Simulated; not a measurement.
# Li3MnP2: one candidate structure, part 4 of 4

Where does Li3MnP2 go from the start given, structure listed in a database for this formula (P-4m2, No. 115)?

DFT PBE, scalar-relativistic, plane waves, PAW. Earlier steps stand in the parts before.

### 5 Relaxation repeated

Contents of input.yaml:

```yaml
crystal:
  lattice:
    - [4.067722584, 0.0, 0.0]
    - [0.0, 4.067722584, 0.0]
    - [0.0, 0.0, 5.7888231664]
  atoms:
    - { symbol: Li, position: [0.0, 0.0, 0.0] }
    - { symbol: Li, position: [0.5, 0.5, 0.0] }
    - { symbol: Li, position: [0.5, 0.5, 0.5] }
    - { symbol: Mn, position: [0.0, 0.0, 0.5], spin: 3.82 }
    - { symbol: P, position: [0.0, 0.5, 0.272613371] }
    - { symbol: P, position: [0.5, 0.0, 0.727386629] }
basis:
  ecutwfc: 420
kpoints:
  mp_grid: { grid: [10, 10, 8] }
hamiltonian:
  xc: pbe
scf:
  occupations: { method: gaussian, width: 0.1 }
output:
  forces: true
  stress: true
  eigenvalues: true
  populations: true
magnetization:
  spin_polarized: true
relax:
  adjacent_minimum: "off"
  f_tol: 0.01
  max_steps: 80
  cell: { stress_tol: 0.05 }
```

Started as:

```sh
$ dft run input.yaml --threads 1 --pin off --max-ram 2560MiB --backend cpu --events-out ev --progress --plain --runs-dir out
```

Log:

```text
Warning: RAYON_NUM_THREADS=1 ignored (pool sized by the plan → 1); use --threads N
Engine: dft, aarch64-unknown-linux-gnu
Pseudopotentials: kind: paw
Pseudopotential: Li, paw, valence charge 3, recommended cutoff 420 eV (normal), Li.paw
Pseudopotential: Mn, paw, valence charge 15, recommended cutoff 420 eV (normal), Mn.paw
Pseudopotential: P, paw, valence charge 5, recommended cutoff 420 eV (normal), P.paw
Functional definition: PBE
  parameter kappa = 0.804
  parameter beta = 0.06672455060314922
  exchange = pbe_x(kappa = kappa, mu = beta*pi^2/3)
  correlation = pbe_c(beta = beta)
Crystal: 6 atoms, lattice volume = 95.784 Å³
Basis set: ecut = 420 eV, 1875 PW (Γ), exchange–correlation on 60×60×80 points (8 copies of the dense FFT grid, shifted against one another)
Bands: 25, of which v1, the nominal top of the filled ones, is band 17 counted from 1 (16 counted from 0)
Symmetry: 8 space group operations
Space group: P-4m2 (ITA 115), of the structure as read, at distance tolerance 4.6e-5 Å
Magnetic group: BNS 115.283 (UNI 943), of the structure as read, at distance tolerance 4.6e-5 Å
k-points: 105 of 800 (time reversal used)
Non-local potential: Li, projectors of the file, l = 0: 3, l = 1: 2, l = 2: 1
Non-local potential: Mn, projectors of the file, l = 0: 3, l = 1: 2, l = 2: 3, l = 3: 1
Non-local potential: P, projectors of the file, l = 0: 2, l = 1: 2, l = 2: 2
PAW form: soft (Blöchl's): semilocal exchange-correlation on the pseudo side does not see the compensation charge
PAW one-centre angular grid: Li, 110 points (default); XC on 64 Gauss nodes
PAW one-centre angular grid: Mn, 590 points (default); XC on 64 Gauss nodes
PAW one-centre angular grid: P, 110 points (default); XC on 64 Gauss nodes
Initial density: superposition of atomic densities (chi_scale 0.1, normalization cell, long waves kept (reshape's long-wave potential 0.00 eV rms))
Starting moments: Σ|m| = 3.82 μB on 1 of 6 sites
Initial wavefunctions: pseudopotential atomic-orbital guess
Functional: x = pbe(κ = 0.804, μ = 0.2195149727645171), c = pbe(β = 0.06672455060314922)
iter 1 solved again at ethr=2.51e-3 eV; its pass at ethr=3.10e-3 eV (dr2=8.53e-1 eV) is discarded
SCF iter   1: F=—  HF=-6027.197338 eV  |F-HF|=—  |Δ(HF+E_count)|=         —  Δρ=2.29e-2 (↑2.29e-2 ↓1.32e-2)  dr2=8.56e-1  dr2_m=1.06e-1  M=3.997 μB ∫|m|=4.173 μB  β_m=0.30  ethr=2.51e-3  ⟨swp⟩=1.1  Hψ=31918  notcnv=0
Mixer restart at iter 1: flushing history
preconditioner: auto → Kerker (q_TF=auto, 2.296 Å⁻¹)  [metal: Δε(μ)=0.014 eV  Ē_g=7.561 eV  σ=0.100 eV  W_gap=0.08  n_scr=20 (ndim 8)  ℏωp=17.0 eV  f_vac=0.000  D(μ)=1.39/eV (n_scr^D=6)]
spin=Collinear: Kerker preconditioning applied to the charge; magnetization (m = ρ↑ − ρ↓) channel mixes plain (no charge-response kernel on spin).
SCF iter   2: F=—  HF=-6027.309632 eV  |F-HF|=—  |Δ(HF+E_count)|=   1.12e-1  Δρ=1.35e-2 (↑1.35e-2 ↓1.03e-2)  dr2=4.86e-1  dr2_m=3.58e-2  M=3.995 μB ∫|m|=4.190 μB  β_m=0.57  ethr=2.51e-3  ⟨swp⟩=2.2  Hψ=6944  notcnv=0
SCF iter   3: F=—  HF=-6027.458374 eV  |F-HF|=—  |Δ(HF+E_count)|=   1.49e-1  Δρ=5.11e-3 (↑4.82e-3 ↓5.11e-3)  dr2=1.55e-1  dr2_m=8.70e-4  M=3.988 μB ∫|m|=4.239 μB  β_m=0.63  ethr=1.43e-3  ⟨swp⟩=2.8  Hψ=9538  notcnv=0  defer=94
SCF iter   4: F=—  HF=-6027.474326 eV  |F-HF|=—  |Δ(HF+E_count)|=         —  Δρ=4.48e-3 (↑4.48e-3 ↓2.23e-3)  dr2=2.39e-2  dr2_m=6.49e-3  M=3.980 μB ∫|m|=4.247 μB  β_m=0.63  ethr=4.55e-4  ⟨swp⟩=2.5  Hψ=9368  notcnv=0  defer=283
Mixer restart at iter 4: flushing history
SCF iter   5: F=—  HF=-6027.475220 eV  |F-HF|=—  |Δ(HF+E_count)|=   8.94e-4  Δρ=1.30e-3 (↑1.02e-3 ↓1.30e-3)  dr2=1.17e-2  dr2_m=2.12e-4  M=3.984 μB ∫|m|=4.254 μB  β_m=0.74  ethr=7.02e-5  ⟨swp⟩=2.5  Hψ=9354  notcnv=0  defer=386
SCF iter   6: F=—  HF=-6027.476676 eV  |F-HF|=—  |Δ(HF+E_count)|=   1.46e-3  Δρ=1.97e-3 (↑1.97e-3 ↓1.07e-3)  dr2=8.10e-3  dr2_m=2.34e-4  M=3.986 μB ∫|m|=4.258 μB  β_m=0.67  ethr=3.45e-5  ⟨swp⟩=2.3  Hψ=7948  notcnv=0  defer=336
SCF iter   7: F=—  HF=-6027.477619 eV  |F-HF|=—  |Δ(HF+E_count)|=   9.43e-4  Δρ=5.60e-4 (↑5.60e-4 ↓5.11e-4)  dr2=8.75e-4  dr2_m=1.51e-4  M=3.988 μB ∫|m|=4.263 μB  β_m=0.84  ethr=2.38e-5  ⟨swp⟩=2.1  Hψ=8693  notcnv=0  defer=411
SCF iter   8: F=—  HF=-6027.478053 eV  |F-HF|=—  |Δ(HF+E_count)|=   4.34e-4  Δρ=2.78e-4 (↑2.78e-4 ↓2.48e-4)  dr2=2.51e-4  dr2_m=6.51e-7  M=3.988 μB ∫|m|=4.265 μB  β_m=0.92  ethr=2.57e-6  ⟨swp⟩=2.0  Hψ=7235  notcnv=0  defer=414
SCF iter   9: F=—  HF=-6027.478110 eV  |F-HF|=—  |Δ(HF+E_count)|=   5.72e-5  Δρ=3.15e-5 (↑2.57e-5 ↓3.15e-5)  dr2=3.50e-6  dr2_m=2.49e-8  M=3.988 μB ∫|m|=4.265 μB  β_m=0.95  ethr=7.39e-7  ⟨swp⟩=2.1  Hψ=7001  notcnv=0  defer=412
SCF iter  10: F=—  HF=-6027.478118 eV  |F-HF|=—  |Δ(HF+E_count)|=   7.37e-6  Δρ=1.16e-5 (↑1.16e-5 ↓7.63e-6)  dr2=3.61e-7  dr2_m=5.87e-9  M=3.988 μB ∫|m|=4.265 μB  β_m=0.98  ethr=1.03e-8  ⟨swp⟩=2.3  Hψ=9070  notcnv=0  defer=412
SCF iter  11: F=—  HF=-6027.478118 eV  |F-HF|=—  |Δ(HF+E_count)|=   6.04e-8  Δρ=1.59e-6 (↑1.30e-6 ↓1.59e-6)  dr2=8.46e-9  dr2_m=5.59e-10  M=3.988 μB ∫|m|=4.265 μB  β_m=0.99  ethr=1.06e-9  ⟨swp⟩=2.0  Hψ=6783  notcnv=0  defer=412
iter 12 did not close the SCF: its close was put off until two iterations running show no level that it waits for move by more than its bar (scf_convergence_deferred on its scf_iter line)
SCF iter  12: F=-6027.478118 eV  HF=-6027.478118 eV  |F-HF|=6.06e-9  |Δ(HF+E_count)|=   2.08e-9  Δρ=1.25e-6 (↑9.10e-7 ↓1.25e-6)  dr2=6.71e-9  dr2_m=3.74e-11  M=3.988 μB ∫|m|=4.265 μB  β_m=0.99  ethr=2.49e-11  ⟨swp⟩=7.5  Hψ=26782  notcnv=0
iter 13 did not close the SCF: its close was put off until two iterations running show no level that it waits for move by more than its bar (scf_convergence_deferred on its scf_iter line)
SCF iter  13: F=-6027.478118 eV  HF=-6027.478118 eV  |F-HF|=7.91e-11  |Δ(HF+E_count)|=  6.47e-10  Δρ=1.87e-7 (↑1.87e-7 ↓1.58e-7)  dr2=1.18e-10  dr2_m=4.84e-13  M=3.988 μB ∫|m|=4.265 μB  β_m=1.00  ethr=1.97e-11  ⟨swp⟩=1.5  Hψ=12858  notcnv=0
SCF iter  14: F=-6027.478118 eV  HF=-6027.478118 eV  |F-HF|=1.34e-10  |Δ(HF+E_count)|=  4.55e-12  Δρ=2.11e-7 (↑1.20e-7 ↓2.11e-7)  dr2=1.49e-10  dr2_m=2.01e-12  M=3.988 μB ∫|m|=4.265 μB  ethr=1.00e-12  ⟨swp⟩=1.0  Hψ=12273  notcnv=0
SCF 1 converged in 14 iterations: F = -6027.478118 eV  dr2 = 1.49e-10
relax step   1: F+E_penalty+E_count = -6027.47811767 eV  Δ(F+E_penalty+E_count) = +0.000e0 eV  max|allowed force component| = 9.318e-3 eV/Å  Δτ_max = 0.0000 Å  P = +0.030 GPa  Ω = 95.784 Å³  (14 SCF iters, dr2 threshold 1.00e-7 eV, accepted)
Crystal: 6 atoms, lattice volume = 95.808 Å³
Initial density: handed on by an earlier stage of this run
Starting moments: Σ|m| = 3.82 μB on 1 of 6 sites; this step starts from the density that it was given
Initial wavefunctions: those handed on with the density
iter 1 solved again at ethr=1.53e-8 eV; its pass at ethr=3.10e-3 eV (dr2=5.21e-6 eV) is discarded
SCF iter   1: F=—  HF=-6027.478156 eV  |F-HF|=—  |Δ(HF+E_count)|=         —  Δρ=7.19e-5 (↑7.19e-5 ↓4.82e-5)  dr2=3.28e-6  dr2_m=2.17e-6  M=3.989 μB ∫|m|=4.266 μB  β_m=0.65  ethr=1.53e-8  ⟨swp⟩=3.0  Hψ=28674  notcnv=0
preconditioner: auto → Kerker (q_TF=auto, 1.997 Å⁻¹)  [metal: Δε(μ)=0.014 eV  Ē_g=7.576 eV  σ=0.100 eV  W_gap=0.08  n_scr=14 (ndim 8)  ℏωp=17.0 eV  f_vac=0.000  D(μ)=1.38/eV (n_scr^D=6)]
spin=Collinear: Kerker preconditioning applied to the charge; magnetization (m = ρ↑ − ρ↓) channel mixes plain (no charge-response kernel on spin).
SCF iter   2: F=—  HF=-6027.478157 eV  |F-HF|=—  |Δ(HF+E_count)|=   7.14e-7  Δρ=2.55e-5 (↑2.11e-5 ↓2.55e-5)  dr2=1.12e-6  dr2_m=2.53e-7  M=3.989 μB ∫|m|=4.266 μB  β_m=0.61  ethr=9.65e-9  ⟨swp⟩=2.4  Hψ=7780  notcnv=0
SCF iter   3: F=—  HF=-6027.478158 eV  |F-HF|=—  |Δ(HF+E_count)|=   8.15e-7  Δρ=1.62e-5 (↑1.62e-5 ↓1.13e-5)  dr2=2.80e-7  dr2_m=1.31e-7  M=3.989 μB ∫|m|=4.266 μB  β_m=0.63  ethr=3.30e-9  ⟨swp⟩=2.0  Hψ=8518  notcnv=0
SCF iter   4: F=—  HF=-6027.478158 eV  |F-HF|=—  |Δ(HF+E_count)|=   8.33e-8  Δρ=5.43e-6 (↑2.99e-6 ↓5.43e-6)  dr2=1.31e-7  dr2_m=5.10e-9  M=3.989 μB ∫|m|=4.266 μB  β_m=0.82  ethr=8.25e-10  ⟨swp⟩=2.2  Hψ=7264  notcnv=0
SCF iter   5: F=—  HF=-6027.478158 eV  |F-HF|=—  |Δ(HF+E_count)|=   2.42e-9  Δρ=2.89e-6 (↑2.89e-6 ↓1.17e-6)  dr2=7.05e-9  dr2_m=1.43e-9  M=3.989 μB ∫|m|=4.266 μB  β_m=0.91  ethr=3.85e-10  ⟨swp⟩=2.0  Hψ=7191  notcnv=0
SCF iter   6: F=—  HF=-6027.478158 eV  |F-HF|=—  |Δ(HF+E_count)|=   5.90e-9  Δρ=6.54e-7 (↑4.68e-7 ↓6.54e-7)  dr2=1.22e-9  dr2_m=1.36e-11  M=3.989 μB ∫|m|=4.266 μB  β_m=0.95  ethr=2.07e-11  ⟨swp⟩=2.2  Hψ=8648  notcnv=0
SCF iter   7: F=-6027.478158 eV  HF=-6027.478158 eV  |F-HF|=1.22e-9  |Δ(HF+E_count)|=   2.26e-9  Δρ=7.13e-7 (↑3.06e-7 ↓7.13e-7)  dr2=1.39e-9  dr2_m=3.86e-11  M=3.989 μB ∫|m|=4.266 μB  ethr=3.59e-12  ⟨swp⟩=3.3  Hψ=22488  notcnv=0
SCF 2 converged in 7 iterations: F = -6027.478158 eV  dr2 = 1.39e-9
relax step   2: F+E_penalty+E_count = -6027.47815797 eV  Δ(F+E_penalty+E_count) = -4.030e-5 eV  max|allowed force component| = 4.484e-3 eV/Å  Δτ_max = 0.0007 Å  P = +0.014 GPa  Ω = 95.808 Å³  energy of the carried Pulay correction = -2.870e-6 eV  (7 SCF iters, dr2 threshold 2.24e-8 eV, accepted)
Initial wavefunctions: pseudopotential atomic-orbital guess (no wavefunctions were taken with the density)
iter 1 solved again at ethr=1.91e-7 eV; its pass at ethr=3.10e-3 eV (dr2=6.50e-5 eV) is discarded
SCF iter   1: F=—  HF=-6027.478159 eV  |F-HF|=—  |Δ(HF+E_count)|=         —  Δρ=3.51e-6 (↑3.34e-6 ↓3.51e-6)  dr2=1.74e-9  dr2_m=1.62e-10  M=3.989 μB ∫|m|=4.266 μB  β_m=0.65  ethr=1.91e-7  ⟨swp⟩=4.1  Hψ=40507  notcnv=0
eigensolver tolerance schedule: the retry pair's looser diagonalisation over-reported the residual by 37393.23 of it (diagonalisation noise at an unbounded share of the residual, at the tolerance the schedule requests for it); recorded, not acted on — ethr = c·dr2/N_el stays at c = 1.0e-1
preconditioner: auto → Kerker (q_TF=auto, 1.998 Å⁻¹)  [metal: Δε(μ)=0.014 eV  Ē_g=7.576 eV  σ=0.100 eV  W_gap=0.08  n_scr=14 (ndim 8)  ℏωp=17.0 eV  f_vac=0.000  D(μ)=1.38/eV (n_scr^D=6)]
spin=Collinear: Kerker preconditioning applied to the charge; magnetization (m = ρ↑ − ρ↓) channel mixes plain (no charge-response kernel on spin).
SCF iter   2: F=—  HF=-6027.478161 eV  |F-HF|=—  |Δ(HF+E_count)|=   1.49e-6  Δρ=1.32e-6 (↑1.32e-6 ↓1.28e-6)  dr2=4.21e-10  dr2_m=9.32e-11  M=3.989 μB ∫|m|=4.266 μB  β_m=0.47  ethr=5.11e-12  ⟨swp⟩=3.7  Hψ=12943  notcnv=0
SCF iter   3: F=—  HF=-6027.478161 eV  |F-HF|=—  |Δ(HF+E_count)|=   4.63e-8  Δρ=8.56e-7 (↑8.17e-7 ↓8.56e-7)  dr2=9.72e-11  dr2_m=2.46e-11  M=3.989 μB ∫|m|=4.266 μB  β_m=0.58  ethr=1.24e-12  ⟨swp⟩=2.0  Hψ=8586  notcnv=0
SCF iter   4: F=-6027.478161 eV  HF=-6027.478161 eV  |F-HF|=3.64e-9  |Δ(HF+E_count)|=   3.62e-8  Δρ=2.64e-7 (↑2.55e-7 ↓2.64e-7)  dr2=2.52e-11  dr2_m=2.57e-12  M=3.989 μB ∫|m|=4.266 μB  ethr=1.00e-12  ⟨swp⟩=4.9  Hψ=23033  notcnv=0
SCF 3 converged in 4 iterations: F = -6027.478161 eV  dr2 = 2.52e-11
relax step   3: F+E_penalty+E_count = -6027.47816105 eV  Δ(F+E_penalty+E_count) = -3.076e-6 eV  max|allowed force component| = 4.486e-3 eV/Å  Δτ_max = 0.0000 Å  P = +0.014 GPa  Ω = 95.808 Å³  stress off target by 1.51e-2 GPa  SCF on the basis re-selected at this cell (its energy is not comparable with the rows above)  (4 SCF iters)
basis re-selected at this cell: Δ(F+E_penalty+E_count) = -3.076e-6 eV, ΔP = -0.000 GPa vs the last step (what re-selecting the basis moved, of the pressure what is left beyond the Pulay correction that the steps carried, after the strain that the cell walked since its last selection, with what the two solves' SCF thresholds leave and, on support functions, any second-order correction that the steps lacked; it is no measure of the basis error at this ecutwfc). This SCF's stress stands 1.51e-2 GPa from its target on what of the cell is left free (relax.cell.stress_tol is 5.00e-2 GPa) and its largest allowed force component is 4.49e-3 eV/Å (relax.f_tol is 1.00e-2 eV/Å): within both
SCF converged after 4 iterations
Magnetization: 3.9889 μB (18.9945 up, 15.0055 down)
Absolute magnetization: 4.2667 μB (∫|ρ↑−ρ↓|, with the PAW one-centre terms)
Spin contamination: 0.1932 ħ² per cell (⟨S²⟩ above its minimum at these occupations)
Per-site moments (μB) at R_I (Å): [(0.013489267050394906, 1.0618793228736751), (0.0355283625881373, 1.0618793228736751), (0.0025185603424418787, 0.9995258291677817), (3.4785093937507936, 0.9995258291677817), (-0.02947852540491597, 0.9995258291677817), (-0.029478525404915964, 0.9995258291677817)]
Free energy (F): -6027.478161 eV
Harris-Foulkes:  -6027.478161 eV  (|F-HF|=3.64e-9)
Internal energy: -6027.471243 eV  (E = F + TS)
E sigma→0 (E₀):  -6027.474702 eV
Entropy (-TS):   -0.006918 eV (-1.153 meV/atom)
Fermi energy:    5.581075 eV
--- Per-component energies (eV) ---
  E_band       = -609.151439
  E_kinetic    = 507.925600
  E_local      = -3544.170005  (includes V_loc(G=0)·N_el)
  E_nonlocal   = 215.077185
  E_hartree    = 1437.697214
  E_xc         = -268.333281
  E_vxc        = -307.716592  (∫ρ·V_xc dr)
  E_paw        = -2504.645724  (= ΣΔE_a)
  E_vpaw       = -355.661871  (= ΣTr[D̂ρ^β])
  E_aug_tail   = 0.000049  (compensation charges beyond the density's cutoff)
  E_ewald      = -1871.022282
  E_smearing   = -0.006918  (= −TS)
  E_closure    = 0.000000  (closes the sum)
  Σ components = -6027.478161   (vs F -6027.478161, Δ=0.00e0)
--- Forces (eV/Å), atoms counted from 1 ---
  atom   1  Li     0.00000000    -0.00000000     0.00000000
  atom   2  Li    -0.00000000     0.00000000     0.00000000
  atom   3  Li     0.00000000    -0.00000000    -0.00000000
  atom   4  Mn    -0.00000000     0.00000000     0.00000000
  atom   5  P      0.00000000    -0.00000000    -0.00448587
  atom   6  P      0.00000000    -0.00000000     0.00448587
  max |Σ_I F_I| component: 3.43e-16 eV/Å
--- Stress (GPa, compression-positive) ---
        0.013900       0.000000       0.000000
        0.000000       0.013900      -0.000000
        0.000000      -0.000000       0.015145
  P = ⅓ Tr σ = 0.0143 GPa (0.143 kbar)
--- Band table (eV; the first three rows and the last of 210) ---
  k-point 0 ↑: bands = ["-75.7875", "-44.6022", "-44.4828", "-44.4828", "-40.2028", "-39.9469", "-39.3222", "-5.0349", "-3.8356", "1.4597", "2.0499", "2.0499", "2.2420", "3.0134", "3.5870", "3.6985", "3.6985", "6.6874", "6.7409", "6.7409", "7.8605", "8.6639", "9.9237", "9.9272", "9.9272"]
  k-point 1 ↑: bands = ["-75.7875", "-44.6022", "-44.4828", "-44.4828", "-40.2028", "-39.9468", "-39.3222", "-5.0085", "-3.8778", "1.4865", "2.0386", "2.0386", "2.2144", "3.0135", "3.6495", "3.7488", "3.7488", "6.4833", "6.6059", "6.6059", "7.9445", "8.9251", "9.9442", "10.1311", "10.1311"]
  k-point 2 ↑: bands = ["-75.7875", "-44.6022", "-44.4828", "-44.4828", "-40.2028", "-39.9468", "-39.3223", "-4.9362", "-3.9877", "1.5585", "2.0127", "2.0127", "2.1435", "3.0139", "3.8053", "3.8796", "3.8796", "6.0913", "6.3019", "6.3019", "8.2197", "9.3922", "9.9888", "10.3914", "10.6511"]
  k-point 104 ↓: bands = ["-71.8748", "-40.7194", "-40.6716", "-40.6716", "-40.1916", "-39.9198", "-39.3253", "-3.7793", "-3.7793", "1.7673", "2.5394", "2.8465", "3.1013", "3.1013", "3.4190", "6.0195", "6.0195", "6.3911", "6.4645", "7.2382", "10.4495", "10.4495", "12.2093", "12.2093", "12.5845"]
--- Relaxed structure (2 steps of the walk, 2 accepted, 1 SCFs on fresh bases) ---
  F+E_penalty+E_count = -6027.47816105 eV   max|allowed force component| = 4.486e-3 eV/Å   (the final SCF, on the basis selected at the relaxed cell)
  cell:  # Å, volume = 95.8078 Å³
    - [4.0659714952544554, 0.0, 1.3697799987777686e-33]
    - [0.0, 4.0659714952544554, 0.0]
    - [1.949349796120735e-33, 0.0, 5.795249118635086]
  atoms:
    - { symbol: Li, position: [9.074772555193017e-35, 0.0, 0.0] }
    - { symbol: Li, position: [0.5, 0.5, 0.0] }
    - { symbol: Li, position: [0.5, 0.5, 0.5] }
    - { symbol: Mn, position: [-9.863883212166325e-35, 0.0, 0.5] }
    - { symbol: P, position: [9.07477255519302e-35, 0.5, 0.2724922045520631] }
    - { symbol: P, position: [0.5, 0.0, 0.727507795447937] }
--- Löwdin populations: 6 sites ---
  site symbol       q [e]    m [muB]
     0     Li      2.3957     0.0190
     1     Li      2.3914     0.0243
     2     Li      2.4085     0.0092
     3     Mn     14.1539     3.8266
     4      P      6.1244    -0.0011
     5      P      6.1244    -0.0011
  spilling = 0.011814 (of n_electrons = 34.000000)
```

Wall time 3.1 min (1 thread of Arm Neoverse V2, shared host); peak memory 0.65 GiB.

Step by step:

| step | E - E(step 1) (eV/cell) | largest force component (eV/Å) | pressure (GPa) | volume (Å³) |
| --- | --- | --- | --- | --- |
| 1 | 0.0000 | 0.0093 | 0.03 | 95.78 |
| 2 | 0.0000 | 0.0045 | 0.01 | 95.81 |
| 3 | 0.0000 | 0.0045 | 0.01 | 95.81 |

Step 1 is the start. Step 3 repeats the geometry before it on a plane-wave basis chosen anew for that cell, so its energy need not be comparable with the rows above.

|  | before | after | change |
| --- | --- | --- | --- |
| a (Å) | 4.068 | 4.066 | 0.0 % |
| b (Å) | 4.068 | 4.066 | 0.0 % |
| c (Å) | 5.789 | 5.795 | +0.1 % |
| volume (Å³/atom) | 15.96 | 15.97 | 0.0 % |
| shortest distance (Å) | 2.423 | 2.423 | 0.0 % |
| space group (0.01 Å) | P-4m2 | P-4m2 | same |

The run keeps the 8 symmetry operations of the start, so it could not have lowered the symmetry.

Site by site:

```csv
atom,moment in the atom's sphere (μB),Löwdin electrons
Li1,0.01,2.40
Li2,0.04,2.39
Li3,0.00,2.41
Mn4,3.48,14.15
P5,-0.03,6.12
P6,-0.03,6.12
```

The Löwdin counts miss 0.40 of the 34 electrons, which the atomic orbitals do not span, so they are no charges.

### 6 Results

What follows sums up all 4 parts. Changes of volume or cell count from the first structure of part 1.

Formation energies count from the elements, computed with the same settings in runs not shown here.

```
                          quantity                                                                      value
                              cell  a = 4.066 Å, b = 4.066 Å, c = 5.795 Å, α = 90.00°, β = 90.00°, γ = 90.00°
                       space group                                                            P-4m2 (No. 115)
                            volume                                                              15.97 Å³/atom
                   gap on the mesh                                                               none (metal)
formation energy from the elements                                                             -0.535 eV/atom
                    largest moment                                                                    3.48 μB
```

What this shows: The space group stayed P-4m2, and from the first guess the volume went from 14.69 to 15.97 Å³/atom. With -0.53 eV/atom it lies under the elements, which doesn't yet make it stable against other compounds of them.
